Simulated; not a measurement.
# CoMo (P-6m2): notebook

Runs on CoMo. Level: PBE. Tasks: single point.

All numbers are computed with an electronic-structure code; they aren't measurements. Logs are shortened: lines on timing, memory, paths and dates and some standing lists are left out, and cuts for length are marked.

**1. The structure**

The structure is hexagonal, space group P-6m2 (No. 187). Conventional cell: a = 2.695 Å, b = 2.695 Å, c = 4.184 Å, α = 90.00°, β = 90.00°, γ = 120.00°. Mo (site symmetry -6m2) has 6 Co at 2.61 Å and 6 Mo at 2.69 Å as nearest neighbours. Co (site symmetry -6m2) has 6 Mo at 2.61 Å and 6 Co at 2.69 Å as nearest neighbours.

The cell comes from a database or a generator and needn't be the stable form of this composition.

**2. Single point, PBE, collinear spin, ferromagnetic start**

input.yaml

```yaml
crystal:
  lattice:
    - [2.6949279053, 0.0, 0.0]
    - [-1.3474639526, 2.3338760273, 0.0]
    - [0.0, 0.0, 4.183618]
  atoms:
    - { symbol: Mo, position: [0.3333333333, 0.6666666667, 0.0], spin: 1.0 }
    - { symbol: Co, position: [0.6666666667, 0.3333333333, 0.5], spin: 2.0 }
hamiltonian:
  xc: pbe
  pseudopotentials: { kind: paw }
magnetization:
  spin_polarized: true
kpoints:
  mp_grid: { grid: [11, 11, 7] }
scf:
  occupations: { method: gaussian, width: 0.02 }
output:
  forces: true
  stress: true
  eigenvalues: true
```

Potentials or basis: built-in PAW.

The run is started by

```bash
$ dft run input.yaml --threads 2 --pin off --max-ram 5632MiB --backend cpu --events-out ev --progress --plain --runs-dir out
```

Standard output:

```text
Warning: RAYON_NUM_THREADS=2 ignored (pool sized by the plan → 2); use --threads N
Engine: dft, x86_64-unknown-linux-gnu
Pseudopotentials: kind: paw
Pseudopotential: Mo, paw, valence charge 14, recommended cutoff 420 eV (normal), Mo.paw
Pseudopotential: Co, paw, valence charge 17, recommended cutoff 420 eV (normal), Co.paw
Functional definition: PBE
  parameter kappa = 0.804
  parameter beta = 0.06672455060314922
  exchange = pbe_x(kappa = kappa, mu = beta*pi^2/3)
  correlation = pbe_c(beta = beta)
Crystal: 2 atoms, lattice volume = 26.313 Å³
Basis set: ecut = 420 eV, 535 PW (Γ), exchange–correlation on 40×40×60 points (8 copies of the dense FFT grid, shifted against one another)
Bands: 21, of which v1, the nominal top of the filled ones, is band 16 counted from 1 (15 counted from 0)
Symmetry: 12 space group operations
Space group: P-6m2 (ITA 187), of the structure as read, at distance tolerance 3.0e-5 Å
Magnetic group: BNS 187.209 (UNI 1439), of the structure as read, at distance tolerance 3.0e-5 Å
k-points: 64 of 847 (time reversal used)
Non-local potential: Mo, projectors of the file, l = 0: 3, l = 1: 2, l = 2: 2, l = 3: 1
Non-local potential: Co, projectors of the file, l = 0: 3, l = 1: 2, l = 2: 3, l = 3: 1
PAW form: soft (Blöchl's): semilocal exchange-correlation on the pseudo side does not see the compensation charge
PAW one-centre angular grid: Mo, 590 points (default); XC on 64 Gauss nodes
PAW one-centre angular grid: Co, 590 points (default); XC on 64 Gauss nodes
Initial density: superposition of atomic densities (chi_scale 0.1, normalization cell)
Starting moments: Σ|m| = 3 μB on 2 of 2 sites
Initial wavefunctions: pseudopotential atomic-orbital guess
Functional: x = pbe(κ = 0.804, μ = 0.2195149727645171), c = pbe(β = 0.06672455060314922)
SCF iter   1: F=—  HF=-10082.443553 eV  |F-HF|=—  |Δ(HF+E_count)|=         —  Δρ=1.39e-1 (↑1.39e-1 ↓8.01e-2)  dr2=2.66e0  dr2_m=2.47e0  M=0.830 μB ∫|m|=0.884 μB  β_m=0.30  ethr=3.10e-3  ⟨swp⟩=4.9  Hψ=10726  notcnv=0
Mixer restart at iter 1: flushing history
preconditioner: auto → none  [metal: Δε(μ)=0.004 eV  Ē_g=6.852 eV  σ=0.020 eV  W_gap=0.10  n_scr=8 (ndim 8)  ℏωp=28.0 eV  f_vac=0.000  D(μ)=2.47/eV (n_scr^D=34)  sad-step TF]
SCF iter   2: F=—  HF=-10081.593247 eV  |F-HF|=—  |Δ(HF+E_count)|=   8.50e-1  Δρ=8.20e-2 (↑8.20e-2 ↓7.79e-2)  dr2=1.74e0  dr2_m=1.27e0  M=0.794 μB ∫|m|=0.858 μB  β_m=0.61  ethr=3.10e-3  ⟨swp⟩=2.1  Hψ=4328  notcnv=0  defer=141
SCF iter   3: F=—  HF=-10083.345018 eV  |F-HF|=—  |Δ(HF+E_count)|=    1.75e0  Δρ=1.77e-1 (↑1.77e-1 ↓9.91e-2)  dr2=1.77e1  dr2_m=4.22e-1  M=0.476 μB ∫|m|=0.560 μB  β_m=0.33  ethr=3.10e-3  ⟨swp⟩=3.8  Hψ=6652  notcnv=0  defer=141  recentre
SCF iter   4: F=—  HF=-10081.710120 eV  |F-HF|=—  |Δ(HF+E_count)|=    1.63e0  Δρ=1.94e-2 (↑1.94e-2 ↓1.76e-2)  dr2=5.23e-2  dr2_m=7.18e-2  M=0.636 μB ∫|m|=0.767 μB  β_m=0.41  ethr=3.10e-3  ⟨swp⟩=3.0  Hψ=6673  notcnv=0  defer=132
SCF iter   5: F=—  HF=-10081.770936 eV  |F-HF|=—  |Δ(HF+E_count)|=   6.08e-2  Δρ=3.37e-3 (↑3.02e-3 ↓3.37e-3)  dr2=7.18e-3  dr2_m=7.40e-5  M=0.591 μB ∫|m|=0.767 μB  β_m=0.58  ethr=1.69e-4  ⟨swp⟩=3.0  Hψ=5642  notcnv=0  defer=128
SCF iter   6: F=—  HF=-10081.778177 eV  |F-HF|=—  |Δ(HF+E_count)|=   7.24e-3  Δρ=1.53e-3 (↑1.53e-3 ↓9.21e-4)  dr2=8.60e-4  dr2_m=4.00e-5  M=0.590 μB ∫|m|=0.772 μB  β_m=0.77  ethr=2.32e-5  ⟨swp⟩=2.9  Hψ=5346  notcnv=0  defer=129
SCF iter   7: F=—  HF=-10081.778479 eV  |F-HF|=—  |Δ(HF+E_count)|=   3.03e-4  Δρ=3.19e-4 (↑3.07e-4 ↓3.19e-4)  dr2=1.58e-4  dr2_m=1.14e-5  M=0.589 μB ∫|m|=0.772 μB  β_m=0.67  ethr=2.77e-6  ⟨swp⟩=2.0  Hψ=3952  notcnv=0  defer=129
SCF iter   8: F=—  HF=-10081.778467 eV  |F-HF|=—  |Δ(HF+E_count)|=   1.18e-5  Δρ=9.44e-5 (↑9.44e-5 ↓7.42e-5)  dr2=2.43e-6  dr2_m=1.22e-6  M=0.589 μB ∫|m|=0.773 μB  β_m=0.68  ethr=5.10e-7  ⟨swp⟩=2.2  Hψ=3496  notcnv=0  defer=129
SCF iter   9: F=—  HF=-10081.778466 eV  |F-HF|=—  |Δ(HF+E_count)|=   1.02e-6  Δρ=8.71e-5 (↑8.71e-5 ↓2.12e-5)  dr2=2.41e-6  dr2_m=4.65e-7  M=0.589 μB ∫|m|=0.774 μB  β_m=0.84  ethr=7.82e-9  ⟨swp⟩=2.0  Hψ=3992  notcnv=0  defer=129
SCF iter  10: F=—  HF=-10081.778468 eV  |F-HF|=—  |Δ(HF+E_count)|=   1.11e-6  Δρ=1.71e-5 (↑1.04e-5 ↓1.71e-5)  dr2=7.97e-8  dr2_m=2.48e-8  M=0.589 μB ∫|m|=0.774 μB  β_m=0.78  ethr=7.79e-9  ⟨swp⟩=2.0  Hψ=3468  notcnv=0  defer=129
SCF iter  11: F=—  HF=-10081.778468 eV  |F-HF|=—  |Δ(HF+E_count)|=   6.18e-9  Δρ=5.92e-6 (↑5.92e-6 ↓1.17e-6)  dr2=6.01e-9  dr2_m=2.39e-9  M=0.589 μB ∫|m|=0.774 μB  β_m=0.85  ethr=2.57e-10  ⟨swp⟩=2.0  Hψ=4056  notcnv=0  defer=129
SCF iter  12: F=-10081.778468 eV  HF=-10081.778468 eV  |F-HF|=1.05e-8  |Δ(HF+E_count)|=   1.66e-9  Δρ=3.24e-6 (↑3.19e-6 ↓3.24e-6)  dr2=1.16e-8  dr2_m=1.57e-11  M=0.589 μB ∫|m|=0.774 μB  ethr=1.94e-11  ⟨swp⟩=6.6  Hψ=8947  notcnv=0
SCF 1 converged in 12 iterations: F = -10081.778468 eV  dr2 = 1.16e-8
SCF converged after 12 iterations
Magnetization: 0.5892 μB (15.7946 up, 15.2054 down)
Absolute magnetization: 0.7743 μB (∫|ρ↑−ρ↓|, with the PAW one-centre terms)
Spin contamination: 0.0261 ħ² per cell (⟨S²⟩ above its minimum at these occupations)
Per-site moments (μB) at R_I (Å): [(-0.04325450784755355, 1.0753949918523074), (0.6796474212927127, 1.0753949918523074)]
Free energy (F): -10081.778468 eV
Harris-Foulkes:  -10081.778468 eV  (|F-HF|=1.05e-8)
Internal energy: -10081.778109 eV  (E = F + TS)
E sigma→0 (E₀):  -10081.778288 eV
Entropy (-TS):   -0.000359 eV (-0.179 meV/atom)
Fermi energy:    20.017692 eV
--- Per-component energies (eV) ---
  E_band       = -284.321164
  E_kinetic    = 897.327528
  E_local      = -3827.331179  (includes V_loc(G=0)·N_el)
  E_nonlocal   = 596.780849
  E_hartree    = 1558.347548
  E_xc         = -343.075144
  E_vxc        = -434.992423  (∫ρ·V_xc dr)
  E_paw        = -4716.389733  (= ΣΔE_a)
  E_vpaw       = -632.795365  (= ΣTr[D̂ρ^β])
  E_aug_tail   = 0.000129  (compensation charges beyond the density's cutoff)
  E_ewald      = -4247.438106
  E_smearing   = -0.000359  (= −TS)
  E_closure    = 0.000000  (closes the sum)
  Σ components = -10081.778468   (vs F -10081.778468, Δ=0.00e0)
--- Forces (eV/Å), atoms counted from 1 ---
  atom   1  Mo    -0.00000000     0.00000000     0.00000000
  atom   2  Co     0.00000000     0.00000000     0.00000000
  max |Σ_I F_I| component: 1.59e-17 eV/Å
--- Stress (GPa, compression-positive) ---
        1.147661       0.000000       0.000000
        0.000000       1.147661       0.000000
        0.000000       0.000000       4.112733
  P = ⅓ Tr σ = 2.1360 GPa (21.360 kbar)
--- Band table (eV; the first three rows and the last of 128) ---
  k-point 0 ↑: bands = ["-75.2529", "-40.8338", "-38.4945", "-38.4859", "-38.4859", "-14.9721", "-14.0499", "-14.0499", "12.2378", "15.1476", "18.1583", "18.1583", "18.5456", "18.7761", "18.7761", "19.5223", "19.5223", "21.4105", "22.8645", "22.8645", "30.2105"]
  k-point 1 ↑: bands = ["-75.2529", "-40.8358", "-38.4917", "-38.4859", "-38.4859", "-14.9781", "-14.0500", "-14.0500", "12.4724", "15.1784", "18.1073", "18.1073", "18.4472", "18.6863", "18.6863", "19.6876", "19.6876", "20.7849", "22.8638", "22.8638", "30.9253"]
  k-point 2 ↑: bands = ["-75.2528", "-40.8404", "-38.4858", "-38.4858", "-38.4854", "-14.9917", "-14.0500", "-14.0500", "13.1326", "15.1852", "18.0366", "18.0366", "18.1983", "18.4945", "18.4945", "19.5243", "20.0210", "20.0210", "22.8445", "22.8445", "32.3186"]
  k-point 63 ↓: bands = ["-74.4275", "-40.5705", "-37.9225", "-37.6589", "-37.6379", "-15.2943", "-14.9991", "-14.7461", "16.0596", "17.0560", "17.1822", "17.6489", "18.4469", "18.5821", "19.9698", "20.1340", "20.9018", "22.5524", "25.2739", "28.3887", "29.4044"]
```

It took 11 s on 2 threads of Intel Xeon at 2.50GHz (Skylake/Cascade Lake), shared host; peak memory 0.4 GiB.

What came out:

| Item | Value |
| --- | --- |
| Free energy | -10081.7785 eV |
| Pressure | 2.1 GPa |
| Band gap on the k mesh | none (metal or under the smearing width) |
| Net moment | 0.59 μB per cell |
| Absolute moment | 0.77 μB per cell |
| Site moments | Mo -0.04; Co +0.68 μB |

Stress tensor (GPa, compression positive):
```
1.15 0.00 0.00
0.00 1.15 0.00
0.00 0.00 4.11
```

**3. Single point, PBE, collinear spin, ferromagnetic start**

input.yaml, as its differences from that of step 2:

```diff
@@ -16,3 +16,3 @@
 scf:
-  occupations: { method: gaussian, width: 0.02 }
+  occupations: { method: gaussian, width: 0.021 }
 output:
@@ -21 +21,5 @@
   eigenvalues: true
+  write_density: true
+  write_potential: true
+  elf: true
+  volumetric_format: npy
```

Potentials or basis: built-in PAW.

The run is started by

```bash
$ dft run input.yaml --threads 2 --pin off --max-ram 5632MiB --backend cpu --events-out ev --progress --plain --runs-dir out
```

Run time: 14 s. Hardware: 2 threads of Intel Xeon at 2.50GHz (Skylake/Cascade Lake), shared host; peak memory 0.41 GiB.

Results (log left out):

- Free energy: -10081.7785 eV
- Pressure: 2.1 GPa
- Band gap on the k mesh: none (metal or under the smearing width)
- Net moment: 0.59 μB per cell
- Absolute moment: 0.77 μB per cell
- Site moments: Mo -0.04; Co +0.68 μB

Stress tensor (GPa, compression positive):
```
1.15 0.00 0.00
0.00 1.15 0.00
0.00 0.00 4.12
```

Levels at points of the mesh, in eV from the Fermi level:
Spin up:
| k point | band 12 | band 13 | band 14 | band 15 | band 16 | band 17 | band 18 | band 19 | band 20 | band 21 |
| --- | --- | --- | --- | --- | --- | --- | --- | --- | --- | --- |
| (0.00, 0.00, 0.00) | -1.86 | -1.47 | -1.24 | -1.24 | -0.50 | -0.50 | 1.39 | 2.85 | 2.85 | 10.19 |
Spin down:
```csv
k point,band 12,band 13,band 14,band 15,band 16,band 17,band 18,band 19
"(0.00, 0.00, 0.00)",-1.13,-1.02,-0.76,-0.76,-0.43,-0.43,1.35,2.85
```

**4. Single point, PBE, collinear spin, ferromagnetic start**

input.yaml, as its differences from that of step 3:

```diff
@@ -16,3 +16,3 @@
 scf:
-  occupations: { method: gaussian, width: 0.021 }
+  occupations: { method: gaussian, width: 0.022 }
 output:
```

Potentials or basis: built-in PAW.

The run is started by

```bash
$ dft run input.yaml --threads 2 --pin off --max-ram 5632MiB --backend cpu --events-out ev --progress --plain --runs-dir out
```

Standard output:

```text
Warning: RAYON_NUM_THREADS=2 ignored (pool sized by the plan → 2); use --threads N
[... 9 set-up lines as earlier in the session ...]
Crystal: 2 atoms, lattice volume = 26.313 Å³
Basis set: ecut = 420 eV, 535 PW (Γ), exchange–correlation on 40×40×60 points (8 copies of the dense FFT grid, shifted against one another)
Bands: 21, of which v1, the nominal top of the filled ones, is band 16 counted from 1 (15 counted from 0)
[... 2 set-up lines as earlier in the session ...]
Magnetic group: BNS 187.209 (UNI 1439), of the structure as read, at distance tolerance 3.0e-5 Å
k-points: 64 of 847 (time reversal used)
[... 6 set-up lines as earlier in the session ...]
[... 25 lines left out ...]
Free energy (F): -10081.778505 eV
Harris-Foulkes:  -10081.778505 eV  (|F-HF|=3.60e-10)
Internal energy: -10081.778075 eV  (E = F + TS)
E sigma→0 (E₀):  -10081.778290 eV
Entropy (-TS):   -0.000430 eV (-0.215 meV/atom)
Fermi energy:    20.016908 eV
--- Per-component energies (eV) ---
  E_band       = -284.320909
  E_kinetic    = 897.327541
  E_local      = -3827.326104  (includes V_loc(G=0)·N_el)
  E_nonlocal   = 596.779506
  E_hartree    = 1558.343209
  E_xc         = -343.075274
  E_vxc        = -434.992592  (∫ρ·V_xc dr)
  E_paw        = -4716.388976  (= ΣΔE_a)
  E_vpaw       = -632.794739  (= ΣTr[D̂ρ^β])
  E_aug_tail   = 0.000129  (compensation charges beyond the density's cutoff)
  E_ewald      = -4247.438106
  E_smearing   = -0.000430  (= −TS)
  E_closure    = 0.000000  (closes the sum)
  Σ components = -10081.778505   (vs F -10081.778505, Δ=0.00e0)
--- Forces (eV/Å), atoms counted from 1 ---
  atom   1  Mo    -0.00000000     0.00000000     0.00000000
  atom   2  Co     0.00000000     0.00000000     0.00000000
  max |Σ_I F_I| component: 5.49e-18 eV/Å
--- Stress (GPa, compression-positive) ---
        1.145566       0.000000       0.000000
        0.000000       1.145566       0.000000
        0.000000       0.000000       4.118135
  P = ⅓ Tr σ = 2.1364 GPa (21.364 kbar)
--- Band table (eV; the first three rows and the last of 128) ---
  k-point 0 ↑: bands = ["-75.2529", "-40.8340", "-38.4944", "-38.4858", "-38.4858", "-14.9721", "-14.0503", "-14.0503", "12.2378", "15.1475", "18.1584", "18.1584", "18.5456", "18.7761", "18.7761", "19.5219", "19.5219", "21.4105", "22.8644", "22.8644", "30.2104"]
  k-point 1 ↑: bands = ["-75.2528", "-40.8360", "-38.4916", "-38.4858", "-38.4858", "-14.9781", "-14.0503", "-14.0503", "12.4724", "15.1783", "18.1073", "18.1073", "18.4472", "18.6862", "18.6862", "19.6873", "19.6873", "20.7849", "22.8637", "22.8637", "30.9253"]
  k-point 2 ↑: bands = ["-75.2528", "-40.8406", "-38.4858", "-38.4858", "-38.4853", "-14.9917", "-14.0504", "-14.0504", "13.1326", "15.1851", "18.0366", "18.0366", "18.1984", "18.4944", "18.4944", "19.5243", "20.0208", "20.0208", "22.8444", "22.8444", "32.3186"]
  k-point 63 ↓: bands = ["-74.4274", "-40.5706", "-37.9223", "-37.6588", "-37.6378", "-15.2944", "-14.9991", "-14.7460", "16.0596", "17.0561", "17.1823", "17.6490", "18.4469", "18.5822", "19.9698", "20.1341", "20.9018", "22.5525", "25.2740", "28.3887", "29.4044"]
```

Run time: 14 s. Hardware: 2 threads of Intel Xeon at 2.50GHz (Skylake/Cascade Lake), shared host; peak memory 0.41 GiB.

What came out:

| Property | Result |
| --- | --- |
| Free energy | -10081.7785 eV |
| Pressure | 2.1 GPa |
| Band gap on the k mesh | none (metal or under the smearing width) |
| Net moment | 0.59 μB per cell |
| Absolute moment | 0.77 μB per cell |
| Site moments | Mo -0.04; Co +0.68 μB |

Levels at points of the mesh, in eV from the Fermi level:
Spin up:
| k point | band 14 | band 15 | band 16 | band 17 | band 18 | band 19 |
| --- | --- | --- | --- | --- | --- | --- |
| (0.00, 0.00, 0.00) | -1.24 | -1.24 | -0.49 | -0.49 | 1.39 | 2.85 |
Spin down:
```csv
k point,band 11,band 12,band 13,band 14,band 15,band 16,band 17,band 18,band 19,band 20
"(0.00, 0.00, 0.00)",-1.13,-1.13,-1.02,-0.76,-0.76,-0.43,-0.43,1.35,2.85,2.85
```

**5. Summary**

| smearing | gap on the mesh (eV) | pressure (GPa) | moment (μB) |
| --- | --- | --- | --- |
| gaussian 0.02 eV | none | 2.1 | 0.59 |
| gaussian 0.021 eV | none | 2.1 | 0.59 |
| gaussian 0.022 eV | none | 2.1 | 0.59 |

Alike in all rows: task single point; level PBE; potentials or basis built-in PAW; spin collinear, ferromagnetic start; cell as given; k mesh 11 × 11 × 7; cutoff (eV) 420.

Every run on the cell as given and a fine mesh finds a metal.

Absolute energies hang on the potentials; compare differences alone.
